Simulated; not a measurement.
# Ti3C2: other elements on the same sites, part 2 of 2

What happens to the structure of Ti3C2 under C → Pb, Ti → Zr? Each swap replaces an element on all its sites; cell and atoms are relaxed again.

DFT PBEsol, scalar-relativistic, plane waves, PAW. The steps go on from the part before.

### 5 Full relaxation (Zr3Pb2)

input.yaml

```yaml
crystal:
  lattice:
    - [3.2239094788, 0.0, 0.0]
    - [-1.6119547394, 2.7919875081, 0.0]
    - [0.0, 0.0, 26.1862921955]
  atoms:
    - { symbol: Zr, position: [0.3333333333, 0.6666666667, 0.8061084317] }
    - { symbol: Zr, position: [0.6666666667, 0.3333333333, 0.3061084317] }
    - { symbol: Zr, position: [0.6666666667, 0.3333333333, 0.1938915683] }
    - { symbol: Zr, position: [0.3333333333, 0.6666666667, 0.6938915683] }
    - { symbol: Zr, position: [0.0, 0.0, 0.0] }
    - { symbol: Zr, position: [0.0, 0.0, 0.5] }
    - { symbol: Pb, position: [0.6666666667, 0.3333333333, 0.9027064328] }
    - { symbol: Pb, position: [0.3333333333, 0.6666666667, 0.4027064328] }
    - { symbol: Pb, position: [0.6666666667, 0.3333333333, 0.5972935672] }
    - { symbol: Pb, position: [0.3333333333, 0.6666666667, 0.0972935672] }
basis:
  ecutwfc: 420
kpoints:
  mp_grid: { grid: [12, 12, 2] }
hamiltonian:
  xc: pbesol
scf:
  occupations: { method: gaussian, width: 0.1 }
output:
  forces: true
  stress: true
  eigenvalues: true
  write_density: true
  write_potential: true
  elf: true
  volumetric_format: npy
relax:
  adjacent_minimum: "off"
  f_tol: 0.01
  max_steps: 60
  cell: { stress_tol: 0.1 }
```

Launch:

```
> dft run input.yaml --threads 2 --pin off --max-ram 5120MiB --backend cpu --events-out ev --progress --plain --runs-dir out
```

Output:

```text
Warning: RAYON_NUM_THREADS=2 ignored (pool sized by the plan → 2); use --threads N
Engine: dft, x86_64-unknown-linux-gnu
Pseudopotentials: kind: paw
Pseudopotential: Zr, paw, valence charge 12, recommended cutoff 420 eV (normal), Zr.paw
Pseudopotential: Pb, paw, valence charge 14, recommended cutoff 420 eV (normal), Pb.paw
Functional definition: PBEsol
  exchange = pbesol_x
  correlation = pbesol_c
Crystal: 10 atoms, lattice volume = 235.706 Å³
Basis set: ecut = 420 eV, 4695 PW (Γ), exchange–correlation on 48×48×360 points (8 copies of the dense FFT grid, shifted against one another)
Bands: 77, of which v1, the nominal top of the filled ones, is band 64 counted from 1 (63 counted from 0)
Symmetry: 24 space group operations
Space group: P63/mmc (ITA 194), of the structure as read, at distance tolerance 6.2e-5 Å
k-points: 38 of 288
Non-local potential: Zr, projectors of the file, l = 0: 3, l = 1: 2, l = 2: 2, l = 3: 2
Non-local potential: Pb, projectors of the file, l = 0: 2, l = 1: 2, l = 2: 2, l = 3: 2
PAW form: soft (Blöchl's): semilocal exchange-correlation on the pseudo side does not see the compensation charge
PAW frozen core: Zr, regenerated for the run's functional, and the local potential with it (the file was generated under x = pbe(κ = 0.804, μ = 0.2195149727645171), c = pbe(β = 0.06672455060314922))
PAW frozen core: Pb, regenerated for the run's functional, and the local potential with it (the file was generated under x = pbe(κ = 0.804, μ = 0.2195149727645171), c = pbe(β = 0.06672455060314922))
PAW one-centre angular grid: Zr, 590 points (default); XC on 64 Gauss nodes
PAW one-centre angular grid: Pb, 590 points (default); XC on 64 Gauss nodes
Initial density: superposition of atomic densities (neutral atoms: chi_scale 0, normalization atom), corrected by the library's trained network
Initial wavefunctions: pseudopotential atomic-orbital guess
Functional: x = pbesol(κ = 0.804, μ = 0.12345679012345678), c = pbesol(β = 0.046)
SCF iter   1: F=—  HF=-71791.255595 eV  |F-HF|=—  |Δ(HF+E_count)|=         —  Δρ=5.70e-3  dr2=2.18e-1  ethr=1.77e-3  ⟨swp⟩=7.0  Hψ=11787  notcnv=0
preconditioner: auto → Kerker (q_TF=auto, 2.464 Å⁻¹)  [metal: Δε(μ)=0.028 eV  Ē_g=11.511 eV  σ=0.100 eV  W_gap=0.16  n_scr=74 (ndim 8)  ℏωp=21.6 eV  f_vac=0.000  D(μ)=6.64/eV (n_scr^D=24)]
SCF iter   2: F=—  HF=-71791.240972 eV  |F-HF|=—  |Δ(HF+E_count)|=   1.46e-2  Δρ=2.95e-3  dr2=2.32e-2  ethr=1.70e-4  ⟨swp⟩=1.3  Hψ=3472  notcnv=0  defer=9
SCF iter   3: F=—  HF=-71791.235834 eV  |F-HF|=—  |Δ(HF+E_count)|=   5.14e-3  Δρ=1.03e-3  dr2=4.33e-3  ethr=1.81e-5  ⟨swp⟩=2.0  Hψ=3177  notcnv=0  defer=9
SCF iter   4: F=—  HF=-71791.234817 eV  |F-HF|=—  |Δ(HF+E_count)|=   1.02e-3  Δρ=2.33e-4  dr2=7.64e-4  ethr=3.39e-6  ⟨swp⟩=2.0  Hψ=3260  notcnv=0  defer=9
SCF iter   5: F=—  HF=-71791.234723 eV  |F-HF|=—  |Δ(HF+E_count)|=   9.40e-5  Δρ=4.31e-5  dr2=4.77e-5  ethr=5.97e-7  ⟨swp⟩=2.0  Hψ=3158  notcnv=0  defer=9
SCF iter   6: F=—  HF=-71791.234529 eV  |F-HF|=—  |Δ(HF+E_count)|=   1.94e-4  Δρ=1.32e-5  dr2=3.48e-6  ethr=3.73e-8  ⟨swp⟩=1.6  Hψ=2870  notcnv=0  defer=9
SCF iter   7: F=—  HF=-71791.234529 eV  |F-HF|=—  |Δ(HF+E_count)|=   1.26e-7  Δρ=2.98e-6  dr2=1.63e-7  ethr=2.72e-9  ⟨swp⟩=1.8  Hψ=2900  notcnv=0  defer=9
SCF iter   8: F=-71791.234529 eV  HF=-71791.234529 eV  |F-HF|=5.15e-9  |Δ(HF+E_count)|=   2.98e-9  Δρ=7.25e-7  dr2=5.90e-9  ethr=7.81e-11  ⟨swp⟩=14.9  Hψ=19942  notcnv=0
SCF 1 converged in 8 iterations: F = -71791.234529 eV  dr2 = 5.90e-9
relax step   1: F+E_penalty+E_count = -71791.23452880 eV  Δ(F+E_penalty+E_count) = +0.000e0 eV  max|allowed force component| = 5.483e-2 eV/Å  Δτ_max = 0.0000 Å  P = -0.107 GPa  Ω = 235.706 Å³  (8 SCF iters, dr2 threshold 1.00e-7 eV, accepted)
Crystal: 10 atoms, lattice volume = 235.015 Å³
Basis set: ecut = 420 eV, 4671 PW (Γ), exchange–correlation on 48×48×360 points (8 copies of the dense FFT grid, shifted against one another)
Initial density: handed on by an earlier stage of this run
Initial wavefunctions: those handed on with the density
iter 1 solved again at ethr=2.55e-4 eV; its pass at ethr=3.10e-3 eV (dr2=3.26e-1 eV) is discarded
SCF iter   1: F=—  HF=-71791.244814 eV  |F-HF|=—  |Δ(HF+E_count)|=         —  Δρ=2.46e-3  dr2=3.27e-1  ethr=2.55e-4  ⟨swp⟩=1.0  Hψ=10773  notcnv=0
preconditioner: auto → Kerker (q_TF=auto, 2.466 Å⁻¹)  [metal: Δε(μ)=0.029 eV  Ē_g=11.484 eV  σ=0.100 eV  W_gap=0.16  n_scr=74 (ndim 8)  ℏωp=21.7 eV  f_vac=0.000  D(μ)=5.65/eV (n_scr^D=16)]
SCF iter   2: F=—  HF=-71791.235353 eV  |F-HF|=—  |Δ(HF+E_count)|=   9.46e-3  Δρ=1.12e-3  dr2=3.43e-2  ethr=2.55e-4  ⟨swp⟩=1.0  Hψ=2927  notcnv=0
SCF iter   3: F=—  HF=-71791.233341 eV  |F-HF|=—  |Δ(HF+E_count)|=   2.01e-3  Δρ=4.69e-4  dr2=3.88e-3  ethr=2.68e-5  ⟨swp⟩=1.0  Hψ=2926  notcnv=0
SCF iter   4: F=—  HF=-71791.233022 eV  |F-HF|=—  |Δ(HF+E_count)|=   3.18e-4  Δρ=1.32e-4  dr2=1.56e-4  ethr=3.03e-6  ⟨swp⟩=2.6  Hψ=4182  notcnv=0
SCF iter   5: F=—  HF=-71791.232821 eV  |F-HF|=—  |Δ(HF+E_count)|=   2.01e-4  Δρ=3.58e-5  dr2=7.29e-6  ethr=1.22e-7  ⟨swp⟩=2.3  Hψ=4655  notcnv=0
SCF iter   6: F=—  HF=-71791.232819 eV  |F-HF|=—  |Δ(HF+E_count)|=   1.63e-6  Δρ=1.16e-5  dr2=2.68e-6  ethr=5.70e-9  ⟨swp⟩=2.1  Hψ=5057  notcnv=0
SCF iter   7: F=-71791.232819 eV  HF=-71791.232819 eV  |F-HF|=2.95e-8  |Δ(HF+E_count)|=   1.45e-7  Δρ=2.29e-6  dr2=3.86e-8  ethr=1.47e-10  ⟨swp⟩=12.5  Hψ=21454  notcnv=0
SCF 2 converged in 7 iterations: F = -71791.232819 eV  dr2 = 3.86e-8
relax step   2: F+E_penalty+E_count = -71791.23281921 eV  Δ(F+E_penalty+E_count) = +1.710e-3 eV  max|allowed force component| = 9.839e-2 eV/Å  Δτ_max = 0.0206 Å  P = +0.188 GPa  Ω = 235.015 Å³  energy of the carried Pulay correction = +7.217e-5 eV  (7 SCF iters, dr2 threshold 1.88e-7 eV, rejected (line search))
Crystal: 10 atoms, lattice volume = 235.497 Å³
iter 1 solved again at ethr=1.20e-4 eV; its pass at ethr=3.10e-3 eV (dr2=1.53e-1 eV) is discarded
SCF iter   1: F=—  HF=-71791.240872 eV  |F-HF|=—  |Δ(HF+E_count)|=         —  Δρ=1.66e-3  dr2=1.56e-1  ethr=1.20e-4  ⟨swp⟩=1.0  Hψ=10539  notcnv=0
preconditioner: auto → Kerker (q_TF=auto, 2.465 Å⁻¹)  [metal: Δε(μ)=0.010 eV  Ē_g=11.513 eV  σ=0.100 eV  W_gap=0.05  n_scr=74 (ndim 8)  ℏωp=21.6 eV  f_vac=0.000  D(μ)=6.95/eV (n_scr^D=48)]
SCF iter   2: F=—  HF=-71791.236663 eV  |F-HF|=—  |Δ(HF+E_count)|=   4.21e-3  Δρ=7.20e-4  dr2=1.09e-2  ethr=1.20e-4  ⟨swp⟩=1.0  Hψ=2927  notcnv=0
SCF iter   3: F=—  HF=-71791.235930 eV  |F-HF|=—  |Δ(HF+E_count)|=   7.33e-4  Δρ=3.35e-4  dr2=2.23e-3  ethr=8.49e-6  ⟨swp⟩=1.0  Hψ=2926  notcnv=0
SCF iter   4: F=—  HF=-71791.235749 eV  |F-HF|=—  |Δ(HF+E_count)|=   1.80e-4  Δρ=9.11e-5  dr2=6.57e-5  ethr=1.74e-6  ⟨swp⟩=2.4  Hψ=4154  notcnv=0
SCF iter   5: F=—  HF=-71791.235753 eV  |F-HF|=—  |Δ(HF+E_count)|=   4.18e-6  Δρ=2.27e-5  dr2=6.16e-6  ethr=5.13e-8  ⟨swp⟩=2.3  Hψ=4829  notcnv=0
SCF iter   6: F=—  HF=-71791.235548 eV  |F-HF|=—  |Δ(HF+E_count)|=   2.06e-4  Δρ=7.36e-6  dr2=4.70e-7  ethr=4.81e-9  ⟨swp⟩=2.5  Hψ=4594  notcnv=0
SCF iter   7: F=—  HF=-71791.235548 eV  |F-HF|=—  |Δ(HF+E_count)|=   4.92e-8  Δρ=1.48e-6  dr2=1.17e-8  ethr=3.67e-10  ⟨swp⟩=1.8  Hψ=3040  notcnv=0
SCF iter   8: F=—  HF=-71791.235548 eV  |F-HF|=—  |Δ(HF+E_count)|=   2.69e-9  Δρ=4.12e-7  dr2=1.05e-9  ethr=9.16e-12  ⟨swp⟩=2.2  Hψ=4057  notcnv=0
SCF iter   9: F=-71791.235548 eV  HF=-71791.235548 eV  |F-HF|=5.82e-11  |Δ(HF+E_count)|=  1.02e-10  Δρ=9.47e-8  dr2=5.97e-11  ethr=1.00e-12  ⟨swp⟩=9.1  Hψ=15824  notcnv=0
SCF 3 converged in 9 iterations: F = -71791.235548 eV  dr2 = 5.97e-11
relax step   3: F+E_penalty+E_count = -71791.23554759 eV  Δ(F+E_penalty+E_count) = -1.019e-3 eV  max|allowed force component| = 2.245e-3 eV/Å  Δτ_max = 0.0074 Å  P = -0.022 GPa  Ω = 235.497 Å³  energy of the carried Pulay correction = +2.174e-5 eV  (9 SCF iters, accepted)
Initial wavefunctions: pseudopotential atomic-orbital guess (no wavefunctions were taken with the density)
iter 1 solved again at ethr=4.61e-8 eV; its pass at ethr=3.10e-3 eV (dr2=5.91e-5 eV) is discarded
SCF iter   1: F=—  HF=-71791.235718 eV  |F-HF|=—  |Δ(HF+E_count)|=         —  Δρ=1.77e-6  dr2=2.13e-9  ethr=4.61e-8  ⟨swp⟩=4.0  Hψ=20942  notcnv=0
eigensolver tolerance schedule: the retry pair's looser diagonalisation over-reported the residual by 27691.77 of it (diagonalisation noise at 0.70 of the residual, at the tolerance the schedule requests for it); recorded, not acted on — ethr = c·dr2/N_el stays at c = 1.0e-1
preconditioner: auto → Kerker (q_TF=auto, 2.465 Å⁻¹)  [metal: Δε(μ)=0.021 eV  Ē_g=11.499 eV  σ=0.100 eV  W_gap=0.12  n_scr=74 (ndim 8)  ℏωp=21.6 eV  f_vac=0.000  D(μ)=6.26/eV (n_scr^D=18)]
SCF iter   2: F=—  HF=-71791.235520 eV  |F-HF|=—  |Δ(HF+E_count)|=   1.98e-4  Δρ=8.91e-7  dr2=7.31e-10  ethr=1.67e-12  ⟨swp⟩=3.9  Hψ=7295  notcnv=0
SCF iter   3: F=-71791.235520 eV  HF=-71791.235520 eV  |F-HF|=4.37e-11  |Δ(HF+E_count)|=  1.75e-10  Δρ=3.72e-7  dr2=5.43e-11  ethr=1.00e-12  ⟨swp⟩=10.3  Hψ=15961  notcnv=0
SCF 4 converged in 3 iterations: F = -71791.235520 eV  dr2 = 5.43e-11
relax step   4: F+E_penalty+E_count = -71791.23551983 eV  Δ(F+E_penalty+E_count) = +2.776e-5 eV  max|allowed force component| = 2.243e-3 eV/Å  Δτ_max = 0.0000 Å  P = -0.022 GPa  Ω = 235.497 Å³  stress off target by 2.68e-2 GPa  SCF on the basis re-selected at this cell (its energy is not comparable with the rows above)  (3 SCF iters)
basis re-selected at this cell: Δ(F+E_penalty+E_count) = +2.776e-5 eV, ΔP = +0.000 GPa vs the last step (what re-selecting the basis moved, of the pressure what is left beyond the Pulay correction that the steps carried, after the strain that the cell walked since its last selection, with what the two solves' SCF thresholds leave and, on support functions, any second-order correction that the steps lacked; it is no measure of the basis error at this ecutwfc). This SCF's stress stands 2.68e-2 GPa from its target on what of the cell is left free (relax.cell.stress_tol is 1.00e-1 GPa) and its largest allowed force component is 2.24e-3 eV/Å (relax.f_tol is 1.00e-2 eV/Å): within both
SCF converged after 3 iterations
Free energy (F): -71791.235520 eV
Harris-Foulkes:  -71791.235520 eV  (|F-HF|=4.37e-11)
Internal energy: -71791.204226 eV  (E = F + TS)
E sigma→0 (E₀):  -71791.219873 eV
Entropy (-TS):   -0.031294 eV (-3.129 meV/atom)
Fermi energy:    14.188342 eV
--- Per-component energies (eV) ---
  E_band       = -551.978561
  E_kinetic    = 3170.562805
  E_local      = -7635.758763  (includes V_loc(G=0)·N_el)
  E_nonlocal   = 1902.752716
  E_hartree    = 2770.762111
  E_xc         = -1839.207459
  E_vxc        = -1674.837420  (∫ρ·V_xc dr)
  E_paw        = -58438.443953  (= ΣΔE_a)
  E_vpaw       = -1856.222486  (= ΣTr[D̂ρ^β])
  E_aug_tail   = 0.000327  (compensation charges beyond the density's cutoff)
  E_ewald      = -11723.114798
  E_core_change = 1.242789  (= ΣΔE_core)
  E_smearing   = -0.031294  (= −TS)
  E_closure    = 0.000000  (closes the sum)
  Σ components = -71791.235520   (vs F -71791.235520, Δ=0.00e0)
--- Forces (eV/Å), atoms counted from 1 ---
  atom   1  Zr     0.00000000    -0.00000000     0.00224302
  atom   2  Zr     0.00000000     0.00000000     0.00224302
  atom   3  Zr     0.00000000     0.00000000    -0.00224302
  atom   4  Zr     0.00000000    -0.00000000    -0.00224302
  atom   5  Zr     0.00000000    -0.00000000     0.00000000
  atom   6  Zr     0.00000000    -0.00000000     0.00000000
  atom   7  Pb     0.00000000    -0.00000000     0.00013412
  atom   8  Pb    -0.00000000     0.00000000     0.00013412
  atom   9  Pb     0.00000000    -0.00000000    -0.00013412
  atom  10  Pb     0.00000000     0.00000000    -0.00013412
  max |Σ_I F_I| component: 3.12e-17 eV/Å
--- Stress (GPa, compression-positive) ---
       -0.026767      -0.000000      -0.000000
       -0.000000      -0.026767      -0.000000
       -0.000000      -0.000000      -0.011554
  P = ⅓ Tr σ = -0.0217 GPa (-0.217 kbar)
--- Band table (eV; the first three rows and the last of 38) ---
  k-point 0: bands = ["-34.7598", "-34.7598", "-34.6303", "-34.6303", "-34.5666", "-34.5666", "-13.0536", "-13.0528", "-12.9964", "-12.9954", "-12.5116", "-12.5114", "-12.4145", "-12.4145", "-12.4145", "-12.4145", "-12.2820", "-12.2820", "-12.2820", "-12.2820", "-12.2309", "-12.2309", "-12.2309", "-12.2309", "-3.0183", "-3.0182", "-3.0143", "-3.0142", "-2.9960", "-2.9960", "-2.9960", "-2.9960", "-2.9941", "-2.9941", "-2.9941", "-2.9941", "-2.6412", "-2.6412", "-2.6411", "-2.6411", "-2.6375", "-2.6375", "-2.6375", "-2.6375", "2.2733", "2.2951", "2.5653", "2.5918", "8.5234", "8.8339", "9.3094", "10.0811", "10.6435", "11.4970", "12.0431", "12.6436", "12.7378", "12.9537", "13.3896", "13.4091", "15.0473", "15.0473", "15.0652", "15.0652", "15.1972", "15.1972", "15.2243", "15.2243", "15.5387", "15.5387", "15.5481", "15.5481", "16.6973", "16.6973", "16.7175", "16.7175", "16.9648"]
  k-point 1: bands = ["-34.7598", "-34.7598", "-34.6303", "-34.6303", "-34.5666", "-34.5666", "-13.0532", "-13.0532", "-12.9959", "-12.9959", "-12.5115", "-12.5115", "-12.4145", "-12.4145", "-12.4145", "-12.4145", "-12.2820", "-12.2820", "-12.2820", "-12.2820", "-12.2309", "-12.2309", "-12.2309", "-12.2309", "-3.0183", "-3.0183", "-3.0142", "-3.0142", "-2.9960", "-2.9960", "-2.9960", "-2.9960", "-2.9941", "-2.9941", "-2.9941", "-2.9941", "-2.6412", "-2.6412", "-2.6412", "-2.6412", "-2.6375", "-2.6375", "-2.6375", "-2.6375", "2.2837", "2.2837", "2.5790", "2.5790", "8.6389", "8.6389", "9.6661", "9.6661", "11.0856", "11.0856", "12.3517", "12.3517", "12.8905", "12.8905", "13.3997", "13.3997", "15.0555", "15.0555", "15.0555", "15.0555", "15.2113", "15.2113", "15.2113", "15.2113", "15.5435", "15.5435", "15.5435", "15.5435", "16.7068", "16.7068", "16.7068", "16.7068", "16.9827"]
  k-point 2: bands = ["-34.7540", "-34.7540", "-34.6245", "-34.6245", "-34.5609", "-34.5609", "-13.0452", "-13.0445", "-12.9884", "-12.9875", "-12.5053", "-12.5051", "-12.4641", "-12.4640", "-12.4257", "-12.4257", "-12.3315", "-12.3315", "-12.2932", "-12.2932", "-12.2782", "-12.2782", "-12.2417", "-12.2417", "-3.0158", "-3.0157", "-3.0135", "-3.0134", "-2.9817", "-2.9816", "-2.9783", "-2.9781", "-2.9640", "-2.9640", "-2.9621", "-2.9621", "-2.6612", "-2.6611", "-2.6594", "-2.6593", "-2.6457", "-2.6457", "-2.6419", "-2.6419", "2.4134", "2.4345", "2.6919", "2.7172", "8.7157", "9.0154", "9.4807", "10.2159", "10.8163", "11.6989", "12.0802", "12.7643", "12.8654", "13.1026", "13.3733", "13.3880", "14.8181", "14.8385", "14.9721", "15.0028", "15.2166", "15.2355", "15.3310", "15.3432", "15.3707", "15.4002", "15.7045", "15.7169", "16.4429", "16.5581", "16.6016", "16.6320", "16.7180"]
  k-point 37: bands = ["-34.6614", "-34.6614", "-34.5319", "-34.5319", "-34.4705", "-34.4705", "-12.9122", "-12.9122", "-12.9081", "-12.9081", "-12.9080", "-12.9080", "-12.8602", "-12.8602", "-12.7778", "-12.7778", "-12.7717", "-12.7717", "-12.7098", "-12.7098", "-12.7038", "-12.7038", "-12.4000", "-12.4000", "-2.8684", "-2.8684", "-2.8528", "-2.8528", "-2.8510", "-2.8510", "-2.8378", "-2.8378", "-2.7968", "-2.7968", "-2.7966", "-2.7966", "-2.7965", "-2.7965", "-2.7958", "-2.7958", "-2.6423", "-2.6423", "-2.6422", "-2.6422", "7.0451", "7.0451", "7.0531", "7.0531", "11.0470", "11.0470", "11.2015", "11.2015", "11.3373", "11.3373", "11.5611", "11.5611", "12.3337", "12.3337", "12.4271", "12.4271", "13.3390", "13.3390", "13.3614", "13.3614", "14.0555", "14.0555", "14.3857", "14.3857", "14.6319", "14.6319", "15.0173", "15.0173", "15.3065", "15.3065", "15.7281", "15.7281", "15.8889"]
--- Relaxed structure (3 steps of the walk, 2 accepted, 1 SCFs on fresh bases) ---
  F+E_penalty+E_count = -71791.23551983 eV   max|allowed force component| = 2.243e-3 eV/Å   (the final SCF, on the basis selected at the relaxed cell)
  cell:  # Å, volume = 235.4974 Å³
    - [3.224579279974253, 0.0, 6.510795977395748e-20]
    - [-1.6122896399871265, 2.7925675729746366, -3.255397988697867e-20]
    - [5.288411694304828e-19, 6.8036684627910205e-34, 26.152271450371455]
  atoms:
    - { symbol: Zr, position: [0.3333333333333333, 0.6666666666666666, 0.8061635003281352] }
    - { symbol: Zr, position: [0.6666666666666666, 0.3333333333333333, 0.3061635003281351] }
    - { symbol: Zr, position: [0.6666666666666666, 0.3333333333333333, 0.19383649967186492] }
    - { symbol: Zr, position: [0.3333333333333333, 0.6666666666666666, 0.693836499671865] }
    - { symbol: Zr, position: [9.865054145530306e-35, 6.43819003320353e-35, -1.83868140820467e-36] }
    - { symbol: Zr, position: [4.81482486096809e-35, 6.43819003320353e-35, 0.5] }
    - { symbol: Pb, position: [0.6666666666666666, 0.3333333333333333, 0.9029897261550669] }
    - { symbol: Pb, position: [0.3333333333333333, 0.6666666666666666, 0.4029897261550671] }
    - { symbol: Pb, position: [0.6666666666666666, 0.3333333333333333, 0.597010273844933] }
    - { symbol: Pb, position: [0.3333333333333333, 0.6666666666666666, 0.09701027384493295] }
```

It took 48 s on 2 threads of Intel Xeon 6975P-C (Granite Rapids), shared host; peak memory 0.96 GiB.

Relaxation path:

```csv
step,E - E(step 1) (eV/cell),largest force component (eV/Å),pressure (GPa),volume (Å³)
1,0.0000,0.0548,-0.11,235.71
2,0.0017,0.0984,0.19,235.01
3,-0.0010,0.0022,-0.02,235.50
4,-0.0010,0.0022,-0.02,235.50
```

Step 1 is the start. Step 4 repeats the geometry before it on a plane-wave basis chosen anew for that cell, so its energy need not be comparable with the rows above. Step 2 was tried and not accepted.

|  | before | after | change |
| --- | --- | --- | --- |
| a (Å) | 3.224 | 3.225 | 0.0 % |
| b (Å) | 3.224 | 3.225 | 0.0 % |
| c (Å) | 26.186 | 26.152 | -0.1 % |
| volume (Å³/atom) | 23.57 | 23.55 | -0.1 % |
| shortest distance (Å) | 2.939 | 2.938 | 0.0 % |
| space group (0.01 Å) | P6_3/mmc | P6_3/mmc | same |

The run keeps the 24 symmetry operations of the start, so it could not have lowered the symmetry.

Density in a lattice plane of the grid's cell (edges 3.22 and 26.15 Å, at 0.333 of the third edge), which holds Zr and Pb.

Values in e/Å³, 12 rows by 6 columns:
```
0.42 0.17 0.44 2.80 6.34 2.78
0.20 0.27 0.21 0.17 0.17 0.17
0.12 0.13 0.12 0.11 0.10 0.11
0.20 0.28 0.21 0.17 0.17 0.17
0.42 0.17 0.44 2.78 6.32 2.76
0.49 0.87 0.45 0.20 0.17 0.21
0.42 0.70 0.44 0.18 0.12 0.18
0.20 0.15 0.21 1.01 2.21 1.01
0.12 0.11 0.12 0.18 0.23 0.18
0.20 0.15 0.21 1.00 2.23 1.00
0.42 0.70 0.44 0.18 0.12 0.18
0.50 0.90 0.46 0.20 0.17 0.21
```
Columns run along the first of these edges and rows up along the second, over one cell in 6 and 12 even steps from the bottom left corner. Atoms in the plane (fractional): Zr at (0.67, 0.31), Zr at (0.67, 0.19), Pb at (0.67, 0.90), Pb at (0.67, 0.60).

ELF in the same plane.

Ten even steps from ' ' (0.00) to '@' (0.78):
```
--::--++++++
==::==::  ..
::..::++**++
--**----++--
==--==**##**
--**----++--
::..::++**++
==::==::  ::
--::--++++++
==**----**--
--==--------
======--::--
::==::..--..
------@@--@@
==##==::::::
------@@::@@
::==::::--::
======--::--
--==--------
==**----**--
```
Columns run along the first of these edges and rows up along the second, over one cell in 6 and 20 even steps from the bottom left corner. Atoms in the plane (fractional): Zr at (0.67, 0.31), Zr at (0.67, 0.19), Pb at (0.67, 0.90), Pb at (0.67, 0.60).

Both are smooth fields of the valence electrons: close to the nuclei they are not physical.

The highest ELF values outside the cores: 0.65 between the atoms, 1.9 Å from Zr; 0.54 beside Pb, off the lines to its neighbours, 1.5 Å from Pb.

### 6 The crystals compared

Lengths are those of the vectors of the cell that was run:

```tsv
swap	formula	volume (Å³/atom)	a (Å)	b (Å)	c (Å)	gap (eV)	space group	ΔH_f (eV/atom)
none	Ti3C2	12.01	3.042	3.042	14.985	metal	P6_3/mmc (194)	-0.768
C → Pb, Ti → Zr	Zr3Pb2	23.55	3.225	3.225	26.152	metal	P6_3/mmc (194)	0.036
```

Lengths are those of the computed cell. Formation energies count from the elements' standard states in the same functional (gases as molecules), at zero temperature and without zero-point motion.

### 7 Results

What follows sums up all 2 parts.

```
                quantity                                                value
C → Pb, Ti → Zr (Zr3Pb2)  23.55 Å³/atom, gap none (metal), ΔH_f +0.04 eV/atom
```

What this shows: The volume per atom moves by +96.1 % with C → Pb, Ti → Zr. Both are metals at this level. Ti3C2 has the lowest formation energy in this structure (-0.77 eV/atom). Zr3Pb2 lies above the elements, so it would not form from them in this structure. A negative value alone does not show stability: other structures and competing compounds were not computed. Spin-orbit coupling is left out for Pb.
